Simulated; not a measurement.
**ScAsS: from a guess to a relaxed structure**

Where does this trial cell of ScAsS go when cell and atoms are let free?

Program: an electronic-structure code. Level of theory: DFT PBE, scalar-relativistic, plane waves, PAW. These are calculated values, not measurements.

**1. Starting point**

It takes space group P3m1 (No. 156, trigonal). The conventional cell has a = 3.388 Å, b = 3.388 Å, c = 6.315 Å, α = 90.00°, β = 90.00°, γ = 120.00°. Around Sc (site symmetry 3m) lie 3 S at 2.45 Å and 3 As at 2.58 Å. Around As (site symmetry 3m) lie 3 Sc at 2.58 Å. Around S (site symmetry 3m) lie 3 Sc at 2.45 Å.

As a file:

```cif
data_structure
_symmetry_space_group_name_H-M 'P 1'
_symmetry_Int_Tables_number 1
_cell_length_a 3.3878
_cell_length_b 3.3878
_cell_length_c 6.3152
_cell_angle_alpha 90.000
_cell_angle_beta 90.000
_cell_angle_gamma 120.000
_cell_volume 62.77
loop_
_atom_site_label
_atom_site_type_symbol
_atom_site_fract_x
_atom_site_fract_y
_atom_site_fract_z
_atom_site_occupancy
Sc1 Sc 0.00000 0.00000 0.01060 1
As1 As 0.66667 0.33333 0.74391 1
S1 S 0.33333 0.66667 0.24550 1
```

The cell is invented: species swapped into a database cell of TaSeS (P3m1, No. 156), with Sc on the Ta sites and As on the Se sites. The dimensions are guesses.

**2. A first look at the guess**

Contents of input.yaml:

```yaml
crystal:
  lattice:
    - [3.38783584, 0.0, 0.0]
    - [-1.69391792, 2.9339519, 0.0]
    - [0.0, 0.0, 6.31515015]
  atoms:
    - { symbol: Sc, position: [0.0, 0.0, 0.010597] }
    - { symbol: As, position: [0.66666667, 0.33333333, 0.74390799] }
    - { symbol: S, position: [0.33333333, 0.66666667, 0.24549501] }
basis:
  ecutwfc: 420
kpoints:
  mp_grid: { grid: [6, 6, 4] }
hamiltonian:
  xc: pbe
scf:
  occupations: { method: gaussian, width: 0.1 }
  lower_state_search: "off"
output:
  forces: true
  stress: true
  eigenvalues: true
```

Launch:

```
$ dft run input.yaml --threads 1 --pin off --max-ram 2560MiB --backend cpu --events-out ev --progress --plain --runs-dir out
```

What it wrote, cut to the lines that bear on the results:

```text
Warning: RAYON_NUM_THREADS=1 ignored (pool sized by the plan → 1); use --threads N
[...]
Pseudopotentials: kind: paw
Pseudopotential: Sc, paw, valence charge 11, recommended cutoff 420 eV (normal), Sc.paw
Pseudopotential: As, paw, valence charge 15, recommended cutoff 420 eV (normal), As.paw
Pseudopotential: S, paw, valence charge 6, recommended cutoff 420 eV (normal), S.paw
Functional definition: PBE
[...]
Crystal: 3 atoms, lattice volume = 62.771 Å³
Basis set: ecut = 420 eV, 1221 PW (Γ), exchange–correlation on 48×48×90 points (8 copies of the dense FFT grid, shifted against one another)
Bands: 20, of which v1, the nominal top of the filled ones, is band 16 counted from 1 (15 counted from 0)
Symmetry: 6 space group operations
[...]
E sigma→0 (E₀):  -7895.793498 eV
Entropy (-TS):   -0.015875 eV (-5.292 meV/atom)
Fermi energy:    7.800818 eV
[...]
--- Forces (eV/Å), atoms counted from 1 ---
  atom   1  Sc     0.00000000     0.00000000     2.41859177
  atom   2  As    -0.00000000    -0.00000000    -2.63084598
  atom   3  S      0.00000000     0.00000000     0.21228728
[...]
--- Stress (GPa, compression-positive) ---
        9.897642      -0.000000       0.000000
       -0.000000       9.897642      -0.000000
        0.000000      -0.000000      10.177670
  P = ⅓ Tr σ = 9.9910 GPa (99.910 kbar)
--- Band table (eV; the first three rows and the last of 24) ---
  k-point 0: bands = ["-40.0571", "-27.0770", "-27.0770", "-26.9965", "-26.9965", "-26.9640", "-18.8493", "-18.6490", "-18.6490", "-4.4454", "-2.7194", "3.7389", "7.2160", "7.2160", "8.6867", "10.2225", "10.2225", "10.4728", "11.0029", "11.0029"]
[...]
```

Wall time 6.1 s (1 thread of Intel Xeon at 2.50GHz (Skylake/Cascade Lake), shared host); peak memory 0.38 GiB.

Read-out: pressure 10.0 GPa, largest force 2.63 eV/Å, gap on this mesh none (metal). A guess like this is first relaxed loosely on the coarse mesh.

**3. Rough relaxation on the coarse mesh**

Changes to input.yaml since step 2:

```diff
@@ -22 +22,6 @@
   eigenvalues: true
+relax:
+  adjacent_minimum: "off"
+  f_tol: 0.04
+  max_steps: 70
+  cell: { stress_tol: 0.4 }
```

Launch:

```
$ dft run input.yaml --threads 1 --pin off --max-ram 2560MiB --backend cpu --events-out ev --progress --plain --runs-dir out
```

What it wrote:

```text
Warning: RAYON_NUM_THREADS=1 ignored (pool sized by the plan → 1); use --threads N
Engine: dft, x86_64-unknown-linux-gnu
[... 5 set-up lines as earlier in the session ...]
  parameter kappa = 0.804
  parameter beta = 0.06672455060314922
  exchange = pbe_x(kappa = kappa, mu = beta*pi^2/3)
  correlation = pbe_c(beta = beta)
Crystal: 3 atoms, lattice volume = 62.771 Å³
Basis set: ecut = 420 eV, 1221 PW (Γ), exchange–correlation on 48×48×90 points (8 copies of the dense FFT grid, shifted against one another)
Bands: 20, of which v1, the nominal top of the filled ones, is band 16 counted from 1 (15 counted from 0)
[... 1 set-up line as earlier in the session ...]
Space group: P3m1 (ITA 156), of the structure as read, at distance tolerance 4.0e-5 Å
k-points: 24 of 144 (time reversal used)
Non-local potential: Sc, projectors of the file, l = 0: 3, l = 1: 2, l = 2: 3, l = 3: 1
Non-local potential: As, projectors of the file, l = 0: 2, l = 1: 2, l = 2: 3, l = 3: 1
Non-local potential: S, projectors of the file, l = 0: 2, l = 1: 2, l = 2: 2
PAW form: soft (Blöchl's): semilocal exchange-correlation on the pseudo side does not see the compensation charge
PAW one-centre angular grid: Sc, 590 points (default); XC on 64 Gauss nodes
PAW one-centre angular grid: As, 590 points (default); XC on 64 Gauss nodes
PAW one-centre angular grid: S, 110 points (default); XC on 64 Gauss nodes
Initial density: superposition of atomic densities (neutral atoms: chi_scale 0, normalization atom), corrected by the library's trained network
Initial wavefunctions: pseudopotential atomic-orbital guess
Functional: x = pbe(κ = 0.804, μ = 0.2195149727645171), c = pbe(β = 0.06672455060314922)
SCF iter   1: F=—  HF=-7895.804643 eV  |F-HF|=—  |Δ(HF+E_count)|=         —  Δρ=3.71e-3  dr2=2.16e-2  ethr=1.77e-3  ⟨swp⟩=5.0  Hψ=2179  notcnv=0
preconditioner: auto → LDOS  [insulator: Δε(μ)=0.129 eV  Ē_g=7.310 eV  σ=0.100 eV  W_gap=0.51  n_scr=22 (ndim 8)  ℏωp=17.5 eV  f_vac=0.016  D(μ)=3.10/eV (n_scr^D=36)  ε∞_Penn≈6.8  β→1.0]
SCF iter   2: F=—  HF=-7895.801822 eV  |F-HF|=—  |Δ(HF+E_count)|=   2.82e-3  Δρ=1.58e-3  dr2=1.66e-3  ethr=6.76e-5  ⟨swp⟩=1.1  Hψ=675  notcnv=0
SCF iter   3: F=—  HF=-7895.801817 eV  |F-HF|=—  |Δ(HF+E_count)|=   5.38e-6  Δρ=1.09e-3  dr2=2.03e-3  ethr=5.20e-6  ⟨swp⟩=2.0  Hψ=710  notcnv=0
SCF iter   4: F=—  HF=-7895.801410 eV  |F-HF|=—  |Δ(HF+E_count)|=   4.07e-4  Δρ=2.10e-4  dr2=7.50e-5  ethr=5.20e-6  ⟨swp⟩=2.0  Hψ=706  notcnv=0
SCF iter   5: F=—  HF=-7895.801439 eV  |F-HF|=—  |Δ(HF+E_count)|=   2.94e-5  Δρ=1.07e-4  dr2=1.64e-5  ethr=2.34e-7  ⟨swp⟩=2.2  Hψ=690  notcnv=0
SCF iter   6: F=—  HF=-7895.801436 eV  |F-HF|=—  |Δ(HF+E_count)|=   2.69e-6  Δρ=3.77e-5  dr2=1.35e-6  ethr=5.12e-8  ⟨swp⟩=2.0  Hψ=708  notcnv=0
SCF iter   7: F=-7895.801436 eV  HF=-7895.801436 eV  |F-HF|=5.63e-10  |Δ(HF+E_count)|=   1.85e-7  Δρ=7.30e-6  dr2=1.65e-8  ethr=3.13e-10  ⟨swp⟩=3.8  Hψ=1992  notcnv=0
SCF 1 converged in 7 iterations: F = -7895.801436 eV  dr2 = 1.65e-8
relax step   1: F+E_penalty+E_count = -7895.80143610 eV  Δ(F+E_penalty+E_count) = +0.000e0 eV  max|allowed force component| = 2.631e0 eV/Å  Δτ_max = 0.0000 Å  P = +9.991 GPa  Ω = 62.771 Å³  (7 SCF iters, dr2 threshold 1.00e-7 eV, accepted)
Crystal: 3 atoms, lattice volume = 66.721 Å³
Basis set: ecut = 420 eV, 1311 PW (Γ), exchange–correlation on 48×48×90 points (8 copies of the dense FFT grid, shifted against one another)
Initial density: handed on by an earlier stage of this run
Initial wavefunctions: those handed on with the density
iter 1 solved again at ethr=2.91e-3 eV; its pass at ethr=3.10e-3 eV (dr2=9.31e-1 eV) is discarded
SCF iter   1: F=—  HF=-7896.553727 eV  |F-HF|=—  |Δ(HF+E_count)|=         —  Δρ=2.06e-2  dr2=9.31e-1  ethr=2.91e-3  ⟨swp⟩=1.0  Hψ=3243  notcnv=0
preconditioner: auto → Kerker (q_TF=auto, 2.414 Å⁻¹)  [metal: Δε(μ)=0.057 eV  Ē_g=7.318 eV  σ=0.100 eV  W_gap=0.31  n_scr=22 (ndim 8)  ℏωp=17.0 eV  f_vac=0.006  D(μ)=3.17/eV (n_scr^D=34)]
SCF iter   2: F=—  HF=-7896.428639 eV  |F-HF|=—  |Δ(HF+E_count)|=   1.25e-1  Δρ=8.40e-3  dr2=1.93e-1  ethr=2.91e-3  ⟨swp⟩=2.0  Hψ=651  notcnv=0
SCF iter   3: F=—  HF=-7896.397434 eV  |F-HF|=—  |Δ(HF+E_count)|=   3.12e-2  Δρ=3.30e-3  dr2=3.46e-2  ethr=6.02e-4  ⟨swp⟩=2.0  Hψ=724  notcnv=0  defer=1
SCF iter   4: F=—  HF=-7896.389146 eV  |F-HF|=—  |Δ(HF+E_count)|=   8.29e-3  Δρ=1.08e-3  dr2=2.47e-3  ethr=1.08e-4  ⟨swp⟩=2.0  Hψ=693  notcnv=0  defer=1
SCF iter   5: F=—  HF=-7896.388990 eV  |F-HF|=—  |Δ(HF+E_count)|=   1.56e-4  Δρ=3.34e-4  dr2=1.20e-4  ethr=7.71e-6  ⟨swp⟩=2.1  Hψ=662  notcnv=0  defer=1
SCF iter   6: F=—  HF=-7896.389026 eV  |F-HF|=—  |Δ(HF+E_count)|=   3.59e-5  Δρ=1.52e-4  dr2=2.32e-5  ethr=3.76e-7  ⟨swp⟩=2.0  Hψ=830  notcnv=0  defer=1
SCF iter   7: F=—  HF=-7896.389010 eV  |F-HF|=—  |Δ(HF+E_count)|=   1.58e-5  Δρ=6.99e-5  dr2=4.68e-6  ethr=7.24e-8  ⟨swp⟩=2.0  Hψ=833  notcnv=0  defer=1
SCF iter   8: F=—  HF=-7896.389015 eV  |F-HF|=—  |Δ(HF+E_count)|=   4.60e-6  Δρ=2.08e-5  dr2=3.73e-7  ethr=1.46e-8  ⟨swp⟩=2.0  Hψ=631  notcnv=0  defer=1
SCF iter   9: F=-7896.389015 eV  HF=-7896.389015 eV  |F-HF|=3.11e-8  |Δ(HF+E_count)|=   3.48e-7  Δρ=6.65e-6  dr2=3.58e-8  ethr=9.37e-10  ⟨swp⟩=5.0  Hψ=1938  notcnv=0
SCF 2 converged in 9 iterations: F = -7896.389015 eV  dr2 = 3.58e-8
relax step   2: F+E_penalty+E_count = -7896.38901535 eV  Δ(F+E_penalty+E_count) = -5.876e-1 eV  max|allowed force component| = 6.232e-1 eV/Å  Δτ_max = 0.1978 Å  P = +0.635 GPa  Ω = 66.721 Å³  energy of the carried Pulay correction = -4.941e-4 eV  (9 SCF iters, dr2 threshold 3.00e-7 eV, accepted)
Crystal: 3 atoms, lattice volume = 66.769 Å³
iter 1 solved again at ethr=5.87e-5 eV; its pass at ethr=3.10e-3 eV (dr2=1.88e-2 eV) is discarded
SCF iter   1: F=—  HF=-7896.418939 eV  |F-HF|=—  |Δ(HF+E_count)|=         —  Δρ=3.61e-3  dr2=1.83e-2  ethr=5.87e-5  ⟨swp⟩=1.0  Hψ=2575  notcnv=0
preconditioner: auto → Kerker (q_TF=auto, 2.414 Å⁻¹)  [metal: Δε(μ)=0.125 eV  Ē_g=6.977 eV  σ=0.100 eV  W_gap=0.47  n_scr=22 (ndim 8)  ℏωp=17.0 eV  f_vac=0.005  D(μ)=2.95/eV (n_scr^D=22)]
SCF iter   2: F=—  HF=-7896.416558 eV  |F-HF|=—  |Δ(HF+E_count)|=   2.38e-3  Δρ=1.75e-3  dr2=4.47e-3  ethr=5.73e-5  ⟨swp⟩=1.8  Hψ=504  notcnv=0
SCF iter   3: F=—  HF=-7896.415787 eV  |F-HF|=—  |Δ(HF+E_count)|=   7.71e-4  Δρ=4.92e-4  dr2=7.23e-4  ethr=1.40e-5  ⟨swp⟩=1.0  Hψ=480  notcnv=0
SCF iter   4: F=—  HF=-7896.415644 eV  |F-HF|=—  |Δ(HF+E_count)|=   1.44e-4  Δρ=2.09e-4  dr2=8.85e-5  ethr=2.26e-6  ⟨swp⟩=2.3  Hψ=608  notcnv=0
SCF iter   5: F=—  HF=-7896.415595 eV  |F-HF|=—  |Δ(HF+E_count)|=   4.89e-5  Δρ=9.46e-5  dr2=1.56e-5  ethr=2.76e-7  ⟨swp⟩=2.0  Hψ=828  notcnv=0
SCF iter   6: F=—  HF=-7896.415587 eV  |F-HF|=—  |Δ(HF+E_count)|=   8.13e-6  Δρ=4.90e-5  dr2=2.48e-6  ethr=4.88e-8  ⟨swp⟩=2.0  Hψ=832  notcnv=0
SCF iter   7: F=-7896.415588 eV  HF=-7896.415588 eV  |F-HF|=9.99e-8  |Δ(HF+E_count)|=   1.00e-6  Δρ=1.53e-5  dr2=1.83e-7  ethr=9.37e-10  ⟨swp⟩=3.0  Hψ=1818  notcnv=0
SCF 3 converged in 7 iterations: F = -7896.415588 eV  dr2 = 1.83e-7
relax step   3: F+E_penalty+E_count = -7896.41558763 eV  Δ(F+E_penalty+E_count) = -2.657e-2 eV  max|allowed force component| = 2.253e-1 eV/Å  Δτ_max = 0.0457 Å  P = +0.269 GPa  Ω = 66.769 Å³  energy of the carried Pulay correction = -5.000e-4 eV  (7 SCF iters, dr2 threshold 3.00e-7 eV, accepted)
Crystal: 3 atoms, lattice volume = 67.149 Å³
Basis set: ecut = 420 eV, 1323 PW (Γ), exchange–correlation on 48×48×90 points (8 copies of the dense FFT grid, shifted against one another)
iter 1 solved again at ethr=1.72e-5 eV; its pass at ethr=3.10e-3 eV (dr2=5.49e-3 eV) is discarded
SCF iter   1: F=—  HF=-7896.420187 eV  |F-HF|=—  |Δ(HF+E_count)|=         —  Δρ=1.74e-3  dr2=5.33e-3  ethr=1.72e-5  ⟨swp⟩=1.0  Hψ=2466  notcnv=0
preconditioner: auto → Kerker (q_TF=auto, 2.411 Å⁻¹)  [metal: Δε(μ)=0.024 eV  Ē_g=6.942 eV  σ=0.100 eV  W_gap=0.13  n_scr=22 (ndim 8)  ℏωp=17.0 eV  f_vac=0.005  D(μ)=2.98/eV (n_scr^D=22)]
SCF iter   2: F=—  HF=-7896.419503 eV  |F-HF|=—  |Δ(HF+E_count)|=   6.84e-4  Δρ=7.93e-4  dr2=1.09e-3  ethr=1.66e-5  ⟨swp⟩=2.0  Hψ=513  notcnv=0
SCF iter   3: F=—  HF=-7896.419329 eV  |F-HF|=—  |Δ(HF+E_count)|=   1.73e-4  Δρ=2.63e-4  dr2=2.19e-4  ethr=3.42e-6  ⟨swp⟩=1.9  Hψ=769  notcnv=0
SCF iter   4: F=—  HF=-7896.419232 eV  |F-HF|=—  |Δ(HF+E_count)|=   9.75e-5  Δρ=1.13e-4  dr2=3.71e-5  ethr=6.84e-7  ⟨swp⟩=2.5  Hψ=817  notcnv=0
SCF iter   5: F=—  HF=-7896.419223 eV  |F-HF|=—  |Δ(HF+E_count)|=   8.48e-6  Δρ=7.65e-5  dr2=8.00e-6  ethr=1.16e-7  ⟨swp⟩=2.0  Hψ=830  notcnv=0
SCF iter   6: F=—  HF=-7896.419223 eV  |F-HF|=—  |Δ(HF+E_count)|=   4.30e-7  Δρ=2.26e-5  dr2=5.24e-7  ethr=2.50e-8  ⟨swp⟩=2.0  Hψ=611  notcnv=0
SCF iter   7: F=-7896.419223 eV  HF=-7896.419223 eV  |F-HF|=3.47e-8  |Δ(HF+E_count)|=   3.14e-7  Δρ=6.98e-6  dr2=3.82e-8  ethr=9.37e-10  ⟨swp⟩=5.0  Hψ=2059  notcnv=0
SCF 4 converged in 7 iterations: F = -7896.419223 eV  dr2 = 3.82e-8
relax step   4: F+E_penalty+E_count = -7896.41922318 eV  Δ(F+E_penalty+E_count) = -3.636e-3 eV  max|allowed force component| = 1.565e-2 eV/Å  Δτ_max = 0.0174 Å  P = +0.154 GPa  Ω = 67.149 Å³  energy of the carried Pulay correction = -5.458e-4 eV  (7 SCF iters, dr2 threshold 3.00e-7 eV, accepted)
Initial wavefunctions: pseudopotential atomic-orbital guess (no wavefunctions were taken with the density)
iter 1 solved again at ethr=1.02e-7 eV; its pass at ethr=3.10e-3 eV (dr2=3.26e-5 eV) is discarded
SCF iter   1: F=—  HF=-7896.419805 eV  |F-HF|=—  |Δ(HF+E_count)|=         —  Δρ=7.80e-5  dr2=5.28e-7  ethr=1.02e-7  ⟨swp⟩=3.0  Hψ=3221  notcnv=0
preconditioner: auto → Kerker (q_TF=auto, 2.411 Å⁻¹)  [metal: Δε(μ)=0.009 eV  Ē_g=6.920 eV  σ=0.100 eV  W_gap=0.05  n_scr=22 (ndim 8)  ℏωp=17.0 eV  f_vac=0.005  D(μ)=2.94/eV (n_scr^D=22)]
SCF iter   2: F=—  HF=-7896.419755 eV  |F-HF|=—  |Δ(HF+E_count)|=   4.98e-5  Δρ=4.28e-5  dr2=2.14e-7  ethr=1.65e-9  ⟨swp⟩=2.0  Hψ=817  notcnv=0
SCF iter   3: F=—  HF=-7896.419757 eV  |F-HF|=—  |Δ(HF+E_count)|=   2.07e-6  Δρ=1.41e-5  dr2=3.37e-8  ethr=6.69e-10  ⟨swp⟩=2.1  Hψ=640  notcnv=0
SCF iter   4: F=—  HF=-7896.419757 eV  |F-HF|=—  |Δ(HF+E_count)|=   1.78e-7  Δρ=1.90e-6  dr2=4.36e-9  ethr=1.05e-10  ⟨swp⟩=2.0  Hψ=837  notcnv=0
SCF iter   5: F=-7896.419757 eV  HF=-7896.419757 eV  |F-HF|=6.60e-10  |Δ(HF+E_count)|=   2.78e-9  Δρ=9.50e-7  dr2=1.25e-9  ethr=6.00e-12  ⟨swp⟩=4.1  Hψ=1522  notcnv=0
SCF 5 converged in 5 iterations: F = -7896.419757 eV  dr2 = 1.25e-9
relax step   5: F+E_penalty+E_count = -7896.41975750 eV  Δ(F+E_penalty+E_count) = -5.343e-4 eV  max|allowed force component| = 1.573e-2 eV/Å  Δτ_max = 0.0000 Å  P = +0.154 GPa  Ω = 67.149 Å³  stress off target by 2.37e-1 GPa  SCF on the basis re-selected at this cell (its energy is not comparable with the rows above)  (5 SCF iters)
basis re-selected at this cell: Δ(F+E_penalty+E_count) = -5.343e-4 eV, ΔP = +0.001 GPa vs the last step (what re-selecting the basis moved, of the pressure what is left beyond the Pulay correction that the steps carried, after the strain that the cell walked since its last selection, with what the two solves' SCF thresholds leave and, on support functions, any second-order correction that the steps lacked; it is no measure of the basis error at this ecutwfc). This SCF's stress stands 2.37e-1 GPa from its target on what of the cell is left free (relax.cell.stress_tol is 4.00e-1 GPa) and its largest allowed force component is 1.57e-2 eV/Å (relax.f_tol is 4.00e-2 eV/Å): within both
SCF converged after 5 iterations
Free energy (F): -7896.419757 eV
Harris-Foulkes:  -7896.419757 eV  (|F-HF|=6.60e-10)
Internal energy: -7896.405039 eV  (E = F + TS)
E sigma→0 (E₀):  -7896.412398 eV
Entropy (-TS):   -0.014719 eV (-4.906 meV/atom)
Fermi energy:    7.320717 eV
--- Per-component energies (eV) ---
  E_band       = -435.955309
  E_kinetic    = 470.550061
  E_local      = -2973.465044  (includes V_loc(G=0)·N_el)
  E_nonlocal   = -561.109378
  E_hartree    = 1405.516699
  E_xc         = -280.826035
  E_vxc        = -295.953114  (∫ρ·V_xc dr)
  E_paw        = -3389.735570  (= ΣΔE_a)
  E_vpaw       = 112.988669  (= ΣTr[D̂ρ^β])
  E_aug_tail   = 0.000020  (compensation charges beyond the density's cutoff)
  E_ewald      = -2567.335792
  E_smearing   = -0.014719  (= −TS)
  E_closure    = -0.000000  (closes the sum)
  Σ components = -7896.419757   (vs F -7896.419757, Δ=0.00e0)
--- Forces (eV/Å), atoms counted from 1 ---
  atom   1  Sc     0.00000000     0.00000000     0.01573706
  atom   2  As    -0.00000000    -0.00000000    -0.00312226
  atom   3  S      0.00000000     0.00000000    -0.01259001
  max |Σ_I F_I| component: 2.48e-5 eV/Å
--- Stress (GPa, compression-positive) ---
        0.113350      -0.000000       0.000000
       -0.000000       0.113350      -0.000000
        0.000000      -0.000000       0.236740
  P = ⅓ Tr σ = 0.1545 GPa (1.545 kbar)
--- Band table (eV; the first three rows and the last of 24) ---
  k-point 0: bands = ["-41.2773", "-27.7518", "-27.7518", "-27.6319", "-27.6319", "-27.5912", "-19.9626", "-19.8436", "-19.8436", "-4.9048", "-2.9849", "3.1867", "6.3374", "6.3374", "7.8015", "10.0543", "10.0543", "10.0998", "10.1640", "10.1640"]
  k-point 1: bands = ["-41.2773", "-27.7518", "-27.7518", "-27.6319", "-27.6319", "-27.5912", "-19.9627", "-19.8436", "-19.8436", "-4.8325", "-3.1388", "3.6780", "6.3493", "6.3493", "6.8514", "9.9557", "9.9557", "10.1389", "10.1389", "10.3733"]
  k-point 2: bands = ["-41.2773", "-27.7518", "-27.7518", "-27.6319", "-27.6319", "-27.5912", "-19.9628", "-19.8436", "-19.8436", "-4.7483", "-3.2998", "4.5350", "5.6860", "6.3614", "6.3614", "9.8595", "9.8595", "10.1241", "10.1241", "10.5108"]
  k-point 23: bands = ["-41.2553", "-27.7485", "-27.7483", "-27.6336", "-27.6336", "-27.5875", "-19.9929", "-19.9683", "-19.9140", "-3.7874", "-1.4511", "4.2013", "4.6084", "4.8865", "5.4259", "6.4920", "6.9122", "10.0483", "10.4302", "10.8791"]
--- Relaxed structure (4 steps of the walk, 4 accepted, 1 SCFs on fresh bases) ---
  F+E_penalty+E_count = -7896.41975750 eV   max|allowed force component| = 1.573e-2 eV/Å   (the final SCF, on the basis selected at the relaxed cell)
  cell:  # Å, volume = 67.1488 Å³
    - [3.487703032986334, 2.457941956584494e-33, 4.869041810469278e-18]
    - [-1.743851516493167, 3.0204394274222013, -2.4345209052346454e-18]
    - [9.07621607973438e-18, -2.091239451335408e-32, 6.374244953608945]
  atoms:
    - { symbol: Sc, position: [1.9470753680834233e-18, -5.572349465609559e-33, 0.03882190343345327] }
    - { symbol: As, position: [0.6666666666666666, 0.3333333333333333, 0.7032286718791143] }
    - { symbol: S, position: [0.3333333333333333, 0.6666666666666666, 0.2579494246874326] }
```

Run time: 36 s. Hardware: 1 thread of Intel Xeon at 2.50GHz (Skylake/Cascade Lake), shared host; peak memory 0.41 GiB.

Relaxation path:

```
step  E - E(step 1) (eV/cell)  largest force component (eV/Å)  pressure (GPa)  volume (Å³)
   1                   0.0000                          2.6309            9.99        62.77
   2                  -0.5876                          0.6232            0.63        66.72
   3                  -0.6142                          0.2253            0.27        66.77
   4                  -0.6178                          0.0157            0.15        67.15
   5                  -0.6183                          0.0157            0.15        67.15
```

Step 1 is the start. Step 5 repeats the geometry before it on a plane-wave basis chosen anew for that cell, so its energy need not be comparable with the rows above.

|  | before | after | change |
| --- | --- | --- | --- |
| a (Å) | 3.388 | 3.488 | +2.9 % |
| b (Å) | 3.388 | 3.488 | +2.9 % |
| c (Å) | 6.315 | 6.374 | +0.9 % |
| volume (Å³/atom) | 20.92 | 22.38 | +7.0 % |
| shortest distance (Å) | 2.455 | 2.451 | -0.2 % |
| space group (0.01 Å) | P3m1 | P3m1 | same |

The run keeps the 6 symmetry operations of the start, so it could not have lowered the symmetry.

**4. Spin check on a coarse mesh**

Contents of input.yaml:

```yaml
crystal:
  lattice:
    - [3.487703033, 0.0, 0.0]
    - [-1.7438515165, 3.0204394274, 0.0]
    - [0.0, 0.0, 6.3742449536]
  atoms:
    - { symbol: Sc, position: [0.0, 0.0, 0.0388219034], spin: 1.0 }
    - { symbol: As, position: [0.6666666667, 0.3333333333, 0.7032286719] }
    - { symbol: S, position: [0.3333333333, 0.6666666667, 0.2579494247] }
basis:
  ecutwfc: 420
kpoints:
  mp_grid: { grid: [6, 6, 4] }
hamiltonian:
  xc: pbe
scf:
  occupations: { method: gaussian, width: 0.1 }
  lower_state_search: "off"
output:
  forces: true
  stress: true
  eigenvalues: true
  populations: true
magnetization:
  spin_polarized: true
```

Launch:

```
$ dft run input.yaml --threads 1 --pin off --max-ram 2560MiB --backend cpu --events-out ev --progress --plain --runs-dir out
```

What it wrote, cut to the lines that bear on the results:

```text
[...]
SCF converged after 17 iterations
Magnetization: 0.0000 μB (16.0000 up, 16.0000 down)
Absolute magnetization: 0.0000 μB (∫|ρ↑−ρ↓|, with the PAW one-centre terms)
Spin contamination: 0.0000 ħ² per cell (⟨S²⟩ above its minimum at these occupations)
[...]
        0.113362       0.000000       0.000000
        0.000000       0.113362       0.000000
        0.000000       0.000000       0.236754
  P = ⅓ Tr σ = 0.1545 GPa (1.545 kbar)
--- Band table (eV; the first three rows and the last of 48) ---
[... band rows left out ...]
[...]
--- Löwdin populations: 3 sites ---
  site symbol       q [e]    m [muB]
     0     Sc     10.3326     0.0000
     1     As     15.1863     0.0000
     2      S      6.3493     0.0000
  spilling = 0.004123 (of n_electrons = 32.000000)
```

Run time: 26 s. Hardware: 1 thread of Intel Xeon at 2.50GHz (Skylake/Cascade Lake), shared host; peak memory 0.42 GiB.

Site by site:

```tsv
atom	Löwdin electrons
Sc1	10.33
As2	15.19
S3	6.35
```

The same cell is solved with trial moments on Sc. The largest site moment that stays is 0.00 μB and the cell's total 0.00 μB. The workflow keeps spin only above 0.25 μB on a site, so the next run goes without spin.

[end of part 1 of 3]
